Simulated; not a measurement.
# Pr3Mo: what a guessed cell relaxes into, part 3 of 4

Where does this trial cell of Pr3Mo go when cell and atoms are let free?

DFT PBE, scalar-relativistic, plane waves, PAW; 4f electrons in the core of a trivalent norm-conserving potential.

## (5) Final relaxation

The end of the coarse run is made exact in the group found at a tolerance of 0.06 Å and reduced to its primitive cell.

Contents of input.yaml:

```yaml
crystal:
  lattice:
    - [4.9430661832, 0.0, 0.0]
    - [0.0, 4.9430661832, 0.0]
    - [0.0, 0.0, 4.7445013517]
  atoms:
    - { symbol: Pr, position: [0.0, 0.0, 0.0] }
    - { symbol: Pr, position: [0.5, 0.0, 0.5] }
    - { symbol: Pr, position: [0.0, 0.5, 0.5] }
    - { symbol: Mo, position: [0.5, 0.5, 0.0] }
basis:
  ecutwfc: 660
kpoints:
  mp_grid: { grid: [10, 10, 10] }
hamiltonian:
  xc: pbe
  pseudopotentials:
    kind: paw
    paw: { Pr: "pseudopotentials/pbe/nc/lanthanide_3plus/Pr.nc.paw" }
scf:
  occupations: { method: gaussian, width: 0.1 }
output:
  forces: true
  stress: true
  eigenvalues: true
  write_density: true
  write_potential: true
  elf: true
  volumetric_format: npy
relax:
  adjacent_minimum: "off"
  f_tol: 0.01
  max_steps: 80
  cell: { stress_tol: 0.05 }
```

The run is started by

```console
$ dft run input.yaml --threads 1 --pin off --max-ram 2560MiB --backend cpu --events-out ev --progress --plain --runs-dir out
```

Log:

```text
Warning: RAYON_NUM_THREADS=1 ignored (pool sized by the plan → 1); use --threads N
Pr: read from a norm-conserving record beside PAW files; such a site has no one-centre terms, and under a hybrid no exact exchange with its core (scaled_semilocal), whatever hamiltonian.pseudopotentials.frozen_core_exchange says
Engine: dft, x86_64-unknown-linux-gnu
Pseudopotentials: kind: paw
Pseudopotential: Pr, nc, valence charge 11, recommended cutoff 653.07327 eV (normal), <dir>
Pseudopotential: Mo, paw, valence charge 14, recommended cutoff 420 eV (normal), Mo.paw
Functional definition: PBE
  parameter kappa = 0.804
  parameter beta = 0.06672455060314922
  exchange = pbe_x(kappa = kappa, mu = beta*pi^2/3)
  correlation = pbe_c(beta = beta)
Crystal: 4 atoms, lattice volume = 115.927 Å³
Basis set: ecut = 660 eV, 4503 PW (Γ), exchange–correlation on 90×90×80 points (8 copies of the dense FFT grid, shifted against one another)
Bands: 29, of which v1, the nominal top of the filled ones, is band 24 counted from 1 (23 counted from 0)
Symmetry: 16 space group operations
Space group: P4/mmm (ITA 123), of the structure as read, at distance tolerance 4.9e-5 Å
k-points: 126 of 1000
Non-local potential: Pr, projectors of the file, l = 0: 2, l = 1: 2, l = 2: 2, l = 3: 1
Non-local potential: Mo, projectors of the file, l = 0: 3, l = 1: 2, l = 2: 2, l = 3: 1
PAW form: soft (Blöchl's): semilocal exchange-correlation on the pseudo side does not see the compensation charge
PAW one-centre angular grid: Mo, 590 points (default); XC on 64 Gauss nodes
Initial density: superposition of atomic densities (chi_scale 0.1, normalization cell, long waves kept (reshape's long-wave potential 0.00 eV rms))
Initial wavefunctions: pseudopotential atomic-orbital guess
Functional: x = pbe(κ = 0.804, μ = 0.2195149727645171), c = pbe(β = 0.06672455060314922)
SCF iter   1: F=—  HF=-7977.611250 eV  |F-HF|=—  |Δ(HF+E_count)|=         —  Δρ=1.62e-1  dr2=1.03e2  ethr=3.10e-3  ⟨swp⟩=5.3  Hψ=13311  notcnv=0
preconditioner: auto → Kerker (q_TF=auto, 2.347 Å⁻¹)  [metal: Δε(μ)=0.003 eV  Ē_g=2.749 eV  σ=0.100 eV  W_gap=0.02  n_scr=26 (ndim 8)  ℏωp=13.4 eV  f_vac=0.000  D(μ)=6.56/eV (n_scr^D=72)]
SCF iter   2: F=—  HF=-7962.126771 eV  |F-HF|=—  |Δ(HF+E_count)|=    1.55e1  Δρ=6.24e-2  dr2=1.19e1  ethr=3.10e-3  ⟨swp⟩=4.9  Hψ=13578  notcnv=0  defer=64
SCF iter   3: F=—  HF=-7961.921910 eV  |F-HF|=—  |Δ(HF+E_count)|=   2.05e-1  Δρ=4.36e-2  dr2=6.95e0  ethr=3.10e-3  ⟨swp⟩=3.9  Hψ=8756  notcnv=0  defer=67
SCF iter   4: F=—  HF=-7962.585630 eV  |F-HF|=—  |Δ(HF+E_count)|=   6.64e-1  Δρ=7.06e-2  dr2=1.66e1  ethr=3.10e-3  ⟨swp⟩=4.0  Hψ=9522  notcnv=0  defer=57  recentre
SCF iter   5: F=—  HF=-7961.509303 eV  |F-HF|=—  |Δ(HF+E_count)|=    1.08e0  Δρ=5.48e-3  dr2=7.27e-2  ethr=3.10e-3  ⟨swp⟩=3.5  Hψ=6519  notcnv=0  defer=57
SCF iter   6: F=—  HF=-7961.523062 eV  |F-HF|=—  |Δ(HF+E_count)|=   1.38e-2  Δρ=8.30e-3  dr2=2.41e-1  ethr=1.55e-4  ⟨swp⟩=2.0  Hψ=4590  notcnv=0  defer=56
SCF iter   7: F=—  HF=-7961.509881 eV  |F-HF|=—  |Δ(HF+E_count)|=   1.32e-2  Δρ=3.12e-3  dr2=3.36e-2  ethr=1.55e-4  ⟨swp⟩=1.7  Hψ=3818  notcnv=0  defer=55
SCF iter   8: F=—  HF=-7961.508069 eV  |F-HF|=—  |Δ(HF+E_count)|=   1.81e-3  Δρ=6.37e-4  dr2=1.36e-3  ethr=7.15e-5  ⟨swp⟩=1.3  Hψ=3650  notcnv=0  defer=55
SCF iter   9: F=—  HF=-7961.508174 eV  |F-HF|=—  |Δ(HF+E_count)|=   1.05e-4  Δρ=1.14e-4  dr2=3.17e-5  ethr=2.89e-6  ⟨swp⟩=2.0  Hψ=4221  notcnv=0  defer=55
SCF iter  10: F=—  HF=-7961.508106 eV  |F-HF|=—  |Δ(HF+E_count)|=   6.81e-5  Δρ=6.78e-5  dr2=1.19e-5  ethr=6.74e-8  ⟨swp⟩=1.8  Hψ=4268  notcnv=0  defer=55
SCF iter  11: F=—  HF=-7961.508106 eV  |F-HF|=—  |Δ(HF+E_count)|=   5.81e-7  Δρ=4.21e-5  dr2=6.27e-6  ethr=2.53e-8  ⟨swp⟩=2.0  Hψ=4306  notcnv=0  defer=55
SCF iter  12: F=—  HF=-7961.508105 eV  |F-HF|=—  |Δ(HF+E_count)|=   3.51e-7  Δρ=1.46e-5  dr2=7.94e-7  ethr=1.33e-8  ⟨swp⟩=1.0  Hψ=3610  notcnv=0  defer=55
SCF iter  13: F=-7961.508105 eV  HF=-7961.508105 eV  |F-HF|=2.03e-9  |Δ(HF+E_count)|=   3.00e-8  Δρ=1.28e-6  dr2=2.62e-9  ethr=2.13e-10  ⟨swp⟩=14.1  Hψ=31320  notcnv=0
SCF 1 converged in 13 iterations: F = -7961.508105 eV  dr2 = 2.62e-9
  Residual-converged pass: ⟨swp⟩=1.1  Hψ=4173  notcnv=0  max |occ|·‖R‖ = 7.1e-9 eV (tolerance 1.0e-8 eV)  dr2=2.62e-9  dr2_onsite=7.63e-11  max |Δocc| = 6.4e-11
relax step   1: F+E_penalty+E_count = -7961.50810525 eV  Δ(F+E_penalty+E_count) = +0.000e0 eV  max|allowed force component| = 1.357e-28 eV/Å  Δτ_max = 0.0000 Å  P = -0.701 GPa  Ω = 115.927 Å³  (13 SCF iters, dr2 threshold 1.00e-7 eV, accepted)
Crystal: 4 atoms, lattice volume = 113.827 Å³
Basis set: ecut = 660 eV, 4399 PW (Γ), exchange–correlation on 90×90×80 points (8 copies of the dense FFT grid, shifted against one another)
Initial density: handed on by an earlier stage of this run
Initial wavefunctions: those handed on with the density
iter 1 solved again at ethr=2.17e-4 eV; its pass at ethr=3.10e-3 eV (dr2=1.02e-1 eV) is discarded
SCF iter   1: F=—  HF=-7961.518820 eV  |F-HF|=—  |Δ(HF+E_count)|=         —  Δρ=5.33e-3  dr2=1.06e-1  ethr=2.17e-4  ⟨swp⟩=1.3  Hψ=18496  notcnv=0
preconditioner: auto → Kerker (q_TF=auto, 2.354 Å⁻¹)  [metal: Δε(μ)=0.016 eV  Ē_g=11.410 eV  σ=0.100 eV  W_gap=0.09  n_scr=26 (ndim 8)  ℏωp=20.0 eV  f_vac=0.000  D(μ)=5.66/eV (n_scr^D=56)]
SCF iter   2: F=—  HF=-7961.513400 eV  |F-HF|=—  |Δ(HF+E_count)|=   5.42e-3  Δρ=1.97e-3  dr2=1.34e-2  ethr=2.17e-4  ⟨swp⟩=1.0  Hψ=3658  notcnv=0
SCF iter   3: F=—  HF=-7961.512980 eV  |F-HF|=—  |Δ(HF+E_count)|=   4.21e-4  Δρ=3.40e-4  dr2=1.94e-4  ethr=2.85e-5  ⟨swp⟩=1.9  Hψ=4086  notcnv=0
SCF iter   4: F=—  HF=-7961.512955 eV  |F-HF|=—  |Δ(HF+E_count)|=   2.48e-5  Δρ=2.83e-4  dr2=2.63e-4  ethr=4.13e-7  ⟨swp⟩=2.7  Hψ=6029  notcnv=0
SCF iter   5: F=—  HF=-7961.512939 eV  |F-HF|=—  |Δ(HF+E_count)|=   1.56e-5  Δρ=7.39e-5  dr2=1.56e-5  ethr=4.13e-7  ⟨swp⟩=1.4  Hψ=3735  notcnv=0
SCF iter   6: F=-7961.512938 eV  HF=-7961.512938 eV  |F-HF|=4.35e-8  |Δ(HF+E_count)|=   7.67e-7  Δρ=7.56e-6  dr2=6.98e-8  ethr=8.51e-10  ⟨swp⟩=10.2  Hψ=30266  notcnv=0
SCF 2 converged in 6 iterations: F = -7961.512938 eV  dr2 = 6.98e-8
relax step   2: F+E_penalty+E_count = -7961.51293843 eV  Δ(F+E_penalty+E_count) = -4.833e-3 eV  max|allowed force component| = 1.080e-29 eV/Å  Δτ_max = 0.0000 Å  P = +0.236 GPa  Ω = 113.827 Å³  energy of the carried Pulay correction = +4.715e-5 eV  (6 SCF iters, dr2 threshold 4.00e-7 eV, accepted)
Crystal: 4 atoms, lattice volume = 114.149 Å³
iter 1 solved again at ethr=7.13e-6 eV; its pass at ethr=3.10e-3 eV (dr2=3.35e-3 eV) is discarded
SCF iter   1: F=—  HF=-7961.514483 eV  |F-HF|=—  |Δ(HF+E_count)|=         —  Δρ=9.94e-4  dr2=3.24e-3  ethr=7.13e-6  ⟨swp⟩=2.0  Hψ=19044  notcnv=0
preconditioner: auto → Kerker (q_TF=auto, 2.353 Å⁻¹)  [metal: Δε(μ)=0.010 eV  Ē_g=11.404 eV  σ=0.100 eV  W_gap=0.05  n_scr=26 (ndim 8)  ℏωp=20.0 eV  f_vac=0.000  D(μ)=5.34/eV (n_scr^D=48)]
SCF iter   2: F=—  HF=-7961.514287 eV  |F-HF|=—  |Δ(HF+E_count)|=   1.96e-4  Δρ=3.13e-4  dr2=2.81e-4  ethr=6.90e-6  ⟨swp⟩=1.1  Hψ=3667  notcnv=0
SCF iter   3: F=—  HF=-7961.514192 eV  |F-HF|=—  |Δ(HF+E_count)|=   9.57e-5  Δρ=8.54e-5  dr2=1.28e-5  ethr=5.98e-7  ⟨swp⟩=1.1  Hψ=3679  notcnv=0
SCF iter   4: F=—  HF=-7961.514191 eV  |F-HF|=—  |Δ(HF+E_count)|=   1.05e-6  Δρ=2.06e-5  dr2=7.29e-7  ethr=2.72e-8  ⟨swp⟩=2.1  Hψ=5483  notcnv=0
iter 5 did not close the SCF: its close was put off for the readings that it lacked (scf_convergence_deferred on its scf_iter line)
SCF iter   5: F=-7961.514190 eV  HF=-7961.514190 eV  |F-HF|=2.83e-8  |Δ(HF+E_count)|=   2.37e-8  Δρ=6.44e-6  dr2=5.02e-8  ethr=1.55e-9  ⟨swp⟩=1.7  Hψ=4434  notcnv=0
SCF iter   6: F=-7961.514190 eV  HF=-7961.514191 eV  |F-HF|=1.44e-9  |Δ(HF+E_count)|=   1.42e-9  Δρ=1.20e-6  dr2=1.93e-9  ethr=1.07e-10  ⟨swp⟩=6.4  Hψ=24355  notcnv=0
the search or the solves at the SCF's close seem to have found levels that the self-consistency loop had missed (the run counts 1). By its estimate they hold under 1e-12 electrons; where the run keeps them, the occupations were computed again with them
SCF 3 converged in 6 iterations: F = -7961.514190 eV  dr2 = 1.93e-9
relax step   3: F+E_penalty+E_count = -7961.51419050 eV  Δ(F+E_penalty+E_count) = -1.252e-3 eV  max|allowed force component| = 2.123e-29 eV/Å  Δτ_max = 0.0000 Å  P = +0.091 GPa  Ω = 114.149 Å³  energy of the carried Pulay correction = +3.972e-5 eV  (6 SCF iters, dr2 threshold 4.00e-7 eV, accepted)
[... 14 lines left out ...]
relax step   4: F+E_penalty+E_count = -7961.51622258 eV  Δ(F+E_penalty+E_count) = -2.032e-3 eV  max|allowed force component| = 2.539e-30 eV/Å  Δτ_max = 0.0000 Å  P = -0.075 GPa  Ω = 114.531 Å³  energy of the carried Pulay correction = +3.064e-5 eV  (6 SCF iters, dr2 threshold 2.30e-7 eV, accepted)
[... 11 lines left out ...]
relax step   5: F+E_penalty+E_count = -7961.51634166 eV  Δ(F+E_penalty+E_count) = -1.191e-4 eV  max|allowed force component| = 2.771e-29 eV/Å  Δτ_max = 0.0000 Å  P = -0.026 GPa  Ω = 114.423 Å³  energy of the carried Pulay correction = +3.296e-5 eV  (6 SCF iters, dr2 threshold 2.32e-8 eV, accepted)
Basis set: ecut = 660 eV, 4385 PW (Γ), exchange–correlation on 90×90×90 points (8 copies of the dense FFT grid, shifted against one another)
Initial wavefunctions: pseudopotential atomic-orbital guess (no wavefunctions were taken with the density)
iter 1 solved again at ethr=2.64e-7 eV; its pass at ethr=3.10e-3 eV (dr2=1.24e-4 eV) is discarded
SCF iter   1: F=—  HF=-7961.516339 eV  |F-HF|=—  |Δ(HF+E_count)|=         —  Δρ=2.53e-5  dr2=2.33e-8  ethr=2.64e-7  ⟨swp⟩=3.6  Hψ=24613  notcnv=0
eigensolver tolerance schedule: the retry pair's looser diagonalisation over-reported the residual by 5326.26 of it (diagonalisation noise at 0.83 of the residual, at the tolerance the schedule requests for it); recorded, not acted on — ethr = c·dr2/N_el stays at c = 1.0e-1
preconditioner: auto → Kerker (q_TF=auto, 2.352 Å⁻¹)  [metal: Δε(μ)=0.010 eV  Ē_g=11.400 eV  σ=0.100 eV  W_gap=0.06  n_scr=26 (ndim 8)  ℏωp=19.9 eV  f_vac=0.000  D(μ)=5.37/eV (n_scr^D=56)]
SCF iter   2: F=—  HF=-7961.516285 eV  |F-HF|=—  |Δ(HF+E_count)|=   5.39e-5  Δρ=1.29e-5  dr2=1.03e-8  ethr=4.95e-11  ⟨swp⟩=3.2  Hψ=8656  notcnv=0
SCF iter   3: F=—  HF=-7961.516286 eV  |F-HF|=—  |Δ(HF+E_count)|=   8.37e-7  Δρ=4.03e-6  dr2=5.82e-10  ethr=2.18e-11  ⟨swp⟩=2.1  Hψ=6310  notcnv=0
iter 4 did not close the SCF: its close was put off for the readings that it lacked (scf_convergence_deferred on its scf_iter line)
SCF iter   4: F=-7961.516286 eV  HF=-7961.516286 eV  |F-HF|=1.86e-10  |Δ(HF+E_count)|=   8.73e-8  Δρ=2.43e-7  dr2=3.74e-11  ethr=1.24e-12  ⟨swp⟩=2.0  Hψ=6419  notcnv=0
iter 5 did not close the SCF: its close was put off for the readings that it lacked (scf_convergence_deferred on its scf_iter line)
SCF iter   5: F=-7961.516286 eV  HF=-7961.516286 eV  |F-HF|=1.82e-12  |Δ(HF+E_count)|=  2.10e-10  Δρ=2.64e-8  dr2=9.13e-13  ethr=1.00e-12  ⟨swp⟩=1.0  Hψ=3654  notcnv=0
iter 6 did not close the SCF: its close was put off for the readings that it lacked (scf_convergence_deferred on its scf_iter line)
SCF iter   6: F=-7961.516286 eV  HF=-7961.516286 eV  |F-HF|=9.09e-13  |Δ(HF+E_count)|=  2.73e-12  Δρ=1.22e-8  dr2=2.78e-13  ethr=1.00e-12  ⟨swp⟩=1.0  Hψ=3654  notcnv=0
iter 7 did not close the SCF: its close was put off for the readings that it lacked (scf_convergence_deferred on its scf_iter line)
SCF iter   7: F=-7961.516286 eV  HF=-7961.516286 eV  |F-HF|=1.82e-12  |Δ(HF+E_count)|=  9.09e-13  Δρ=4.36e-9  dr2=5.09e-14  ethr=1.00e-12  ⟨swp⟩=1.0  Hψ=3654  notcnv=0
SCF iter   8: F=-7961.516286 eV  HF=-7961.516286 eV  |F-HF|=9.09e-13  |Δ(HF+E_count)|=  1.82e-12  Δρ=2.15e-9  dr2=1.12e-14  ethr=1.00e-12  ⟨swp⟩=2.8  Hψ=11413  notcnv=0
SCF 6 converged in 8 iterations: F = -7961.516286 eV  dr2 = 1.12e-14
relax step   6: F+E_penalty+E_count = -7961.51628617 eV  Δ(F+E_penalty+E_count) = +5.548e-5 eV  max|allowed force component| = 5.916e-29 eV/Å  Δτ_max = 0.0000 Å  P = -0.025 GPa  Ω = 114.423 Å³  stress off target by 2.63e-2 GPa  SCF on the basis re-selected at this cell (its energy is not comparable with the rows above)  (8 SCF iters)
basis re-selected at this cell: Δ(F+E_penalty+E_count) = +5.548e-5 eV, ΔP = +0.001 GPa vs the last step (what re-selecting the basis moved, of the pressure what is left beyond the Pulay correction that the steps carried, after the strain that the cell walked since its last selection, with what the two solves' SCF thresholds leave and, on support functions, any second-order correction that the steps lacked; it is no measure of the basis error at this ecutwfc). The dense FFT grid was sized anew with the basis: this SCF ran on 45×45×45 points, the steps before it on 45×45×40, so part of this shift can come from that change (see relax.cell in the input reference). This SCF's stress stands 2.63e-2 GPa from its target on what of the cell is left free (relax.cell.stress_tol is 5.00e-2 GPa) and its largest allowed force component is 5.92e-29 eV/Å (relax.f_tol is 1.00e-2 eV/Å): within both
SCF converged after 8 iterations
Free energy (F): -7961.516286 eV
Harris-Foulkes:  -7961.516286 eV  (|F-HF|=9.09e-13)
Internal energy: -7961.489437 eV  (E = F + TS)
E sigma→0 (E₀):  -7961.502862 eV
Entropy (-TS):   -0.026849 eV (-6.712 meV/atom)
Fermi energy:    12.998816 eV
--- Per-component energies (eV) ---
  E_band       = -278.049855
  E_kinetic    = 1144.318507
  E_local      = -2294.612921  (includes V_loc(G=0)·N_el)
  E_nonlocal   = 333.487814
  E_hartree    = 717.266005
  E_xc         = -882.563012
  E_vxc        = -751.114800  (∫ρ·V_xc dr)
  E_paw        = -3201.793235  (= ΣΔE_a)
  E_vpaw       = -144.660464  (= ΣTr[D̂ρ^β])
  E_aug_tail   = -0.000003  (compensation charges beyond the density's cutoff)
  E_ewald      = -3777.592592
  E_smearing   = -0.026849  (= −TS)
  E_closure    = 0.000000  (closes the sum)
  Σ components = -7961.516286   (vs F -7961.516286, Δ=0.00e0)
--- Forces (eV/Å), atoms counted from 1 ---
  atom   1  Pr     0.00000000    -0.00000000     0.00000000
  atom   2  Pr     0.00000000     0.00000000     0.00000000
  atom   3  Pr    -0.00000000     0.00000000     0.00000000
  atom   4  Mo    -0.00000000    -0.00000000     0.00000000
  max |Σ_I F_I| component: 6.63e-29 eV/Å
--- Stress (GPa, compression-positive) ---
       -0.026319       0.000000      -0.000000
        0.000000      -0.026319       0.000000
       -0.000000       0.000000      -0.022979
  P = ⅓ Tr σ = -0.0252 GPa (-0.252 kbar)
--- Band table (eV; the first three rows and the last of 126) ---
  k-point 0: bands = ["-47.4275", "-23.2667", "-22.9387", "-22.9385", "-21.4969", "-21.4967", "-21.4967", "-5.8309", "-5.8309", "-5.8309", "-4.8843", "-4.8843", "-4.8842", "-4.4701", "-4.4701", "-4.4701", "8.8118", "9.9974", "10.5820", "10.5821", "10.9985", "10.9991", "10.9991", "13.7664", "13.7664", "13.7686", "15.4875", "15.4900", "16.9634"]
  k-point 1: bands = ["-47.4275", "-23.2600", "-22.9462", "-22.9384", "-21.4967", "-21.4967", "-21.4963", "-5.8140", "-5.8140", "-5.8051", "-4.8927", "-4.8927", "-4.8897", "-4.5132", "-4.4850", "-4.4850", "8.9234", "10.0993", "10.6414", "10.6732", "11.0466", "11.0868", "11.0868", "13.6758", "13.8237", "13.8237", "15.3070", "15.5098", "16.4455"]
  k-point 2: bands = ["-47.4275", "-23.2410", "-22.9674", "-22.9380", "-21.4966", "-21.4966", "-21.4947", "-5.7665", "-5.7665", "-5.7284", "-4.9194", "-4.9194", "-4.9039", "-4.6345", "-4.5228", "-4.5228", "9.2431", "10.3885", "10.8069", "10.9279", "11.1887", "11.3434", "11.3434", "13.4191", "13.9722", "13.9722", "14.7968", "15.5781", "15.6600"]
  k-point 125: bands = ["-47.4274", "-23.0463", "-23.0458", "-23.0458", "-21.4984", "-21.4982", "-21.4982", "-6.3953", "-5.6540", "-5.6540", "-5.6529", "-4.5754", "-4.5748", "-4.4199", "-4.4197", "-4.4197", "9.9022", "10.8294", "10.8294", "10.8295", "12.9273", "12.9287", "13.4706", "13.4706", "13.4731", "14.4526", "14.4557", "14.4557", "15.1949"]
--- Relaxed structure (5 steps of the walk, 5 accepted, 1 SCFs on fresh bases) ---
  F+E_penalty+E_count = -7961.51628617 eV   max|allowed force component| = 5.916e-29 eV/Å   (the final SCF, on the basis selected at the relaxed cell)
  cell:  # Å, volume = 114.4232 Å³
    - [4.855254220035158, -5.857294005576279e-34, -1.757188201672884e-33]
    - [-1.1714588011152559e-33, 4.855254220035158, -1.5131342847738722e-33]
    - [-1.8740014326337663e-34, -1.4523511102911688e-33, 4.853893774445341]
  atoms:
    - { symbol: Pr, position: [-2.1331262694220927e-35, 6.874041019388518e-35, 1.994710153276535e-35] }
    - { symbol: Pr, position: [0.49999999999999994, -2.9159859883671895e-35, 0.49999999999999994] }
    - { symbol: Pr, position: [2.0332474474424611e-35, 0.49999999999999994, 0.49999999999999994] }
    - { symbol: Mo, position: [0.49999999999999994, 0.49999999999999994, -1.9436717367351097e-35] }
```

Wall time 12 min (1 thread of AMD EPYC (Zen 3), shared host); peak memory 0.88 GiB.

Relaxation path:

```
step  energy from step 1 (eV/cell)  largest force component (eV/Å)  pressure (GPa)  volume (Å³)
   1                        0.0000                          0.0000           -0.70       115.93
   2                       -0.0048                          0.0000            0.24       113.83
   3                       -0.0061                          0.0000            0.09       114.15
   4                       -0.0081                          0.0000           -0.07       114.53
   5                       -0.0082                          0.0000           -0.03       114.42
   6                       -0.0082                          0.0000           -0.03       114.42
```

Step 1 is the start. Step 6 repeats the geometry before it on a plane-wave basis chosen anew for that cell, so its energy need not be comparable with the rows above.

|  | before | after | change |
| --- | --- | --- | --- |
| a (Å) | 4.943 | 4.855 | -1.8 % |
| b (Å) | 4.943 | 4.855 | -1.8 % |
| c (Å) | 4.745 | 4.854 | +2.3 % |
| volume (Å³/atom) | 28.98 | 28.61 | -1.3 % |
| shortest distance (Å) | 3.426 | 3.433 | +0.2 % |
| space group (0.01 Å) | P4/mmm | Pm-3m | changed |

Forces and stress were held to the start's 16 operations: a distortion of lower symmetry was not tested.

Density in a lattice plane of the grid's cell (edges 4.86 and 4.85 Å, at 0.500 of the third edge), which holds Pr and Mo.

Ten even steps from ' ' (0.09 e/Å³) to '@' (6.49 e/Å³):
```
                ::==##@@@@@@##==::              
                ..::++**##**++::..              
                  ..::------::..                
                                                
                                                
....                                          ..
::::::..                                  ..::::
::::--::..                              ..::--::
  ..::::..                              ..::::..
    ..::::..                          ..::::..  
  ..::::..                              ..::::..
::::--::..                              ..::--::
::::::..                                  ..::::
....                                          ..
                                                
                                                
                  ..::------::..                
                ..::++**##**++::..              
                ::==##@@@@@@##==::              
                ::++%%@@@@@@%%++::              
```
Columns run along the first of these edges and rows up along the second, over one cell in 24 and 20 even steps from the bottom left corner. Atoms in the plane (fractional): Pr at (0.00, 0.50), Mo at (0.50, 1.00).

ELF in the same plane.

Ten even steps from ' ' (0.01) to '@' (0.86):
```
++++++++==--::--++##%%##**##%%##++--::--==++++++
----======--::::==**##%%%%%%##**==::::--======--
..::::------::::::==++**##**++==::::::------::::
........::::--::::::::------::::::::--::::......
----::::..::::::::::::::::::::::::::::::..::::--
%%##**++--::::::------------------::::::--++**##
@@@@@@%%**--..::::--==========--::::..--**%%@@@@
##%%@@@@%%++::..::--==++++++==--::..::++%%@@@@%%
..::##@@@@##--....--==++++++==--....--##@@@@##::
    ++@@@@##--....::==++++++==::....--##@@@@++  
..::##@@@@##--....--==++++++==--....--##@@@@##::
##%%@@@@%%++::..::--==++++++==--::..::++%%@@@@%%
@@@@@@%%**--..::::--==========--::::..--**%%@@@@
%%##**++--::::::------------------::::::--++**##
----::::..::::::::::::::::::::::::::::::..::::--
........::::--::::::::------::::::::--::::......
..::::------::::::==++**##**++==::::::------::::
----======--::::==**##%%%%%%##**==::::--======--
++++++++==--::--++##%%##**##%%##++--::--==++++++
++++++++==::::--++%%##++==++##%%++--::::==++++++
```
Columns run along the first of these edges and rows up along the second, over one cell in 24 and 20 even steps from the bottom left corner. Atoms in the plane (fractional): Pr at (0.00, 0.50), Mo at (0.50, 1.00).

Both are smooth fields of the valence electrons: close to the nuclei they are not physical.

Outside the cores ELF peaks at 0.74 between the atoms, 2.3 Å from Pr.

(Continued in part 4 of 4.)
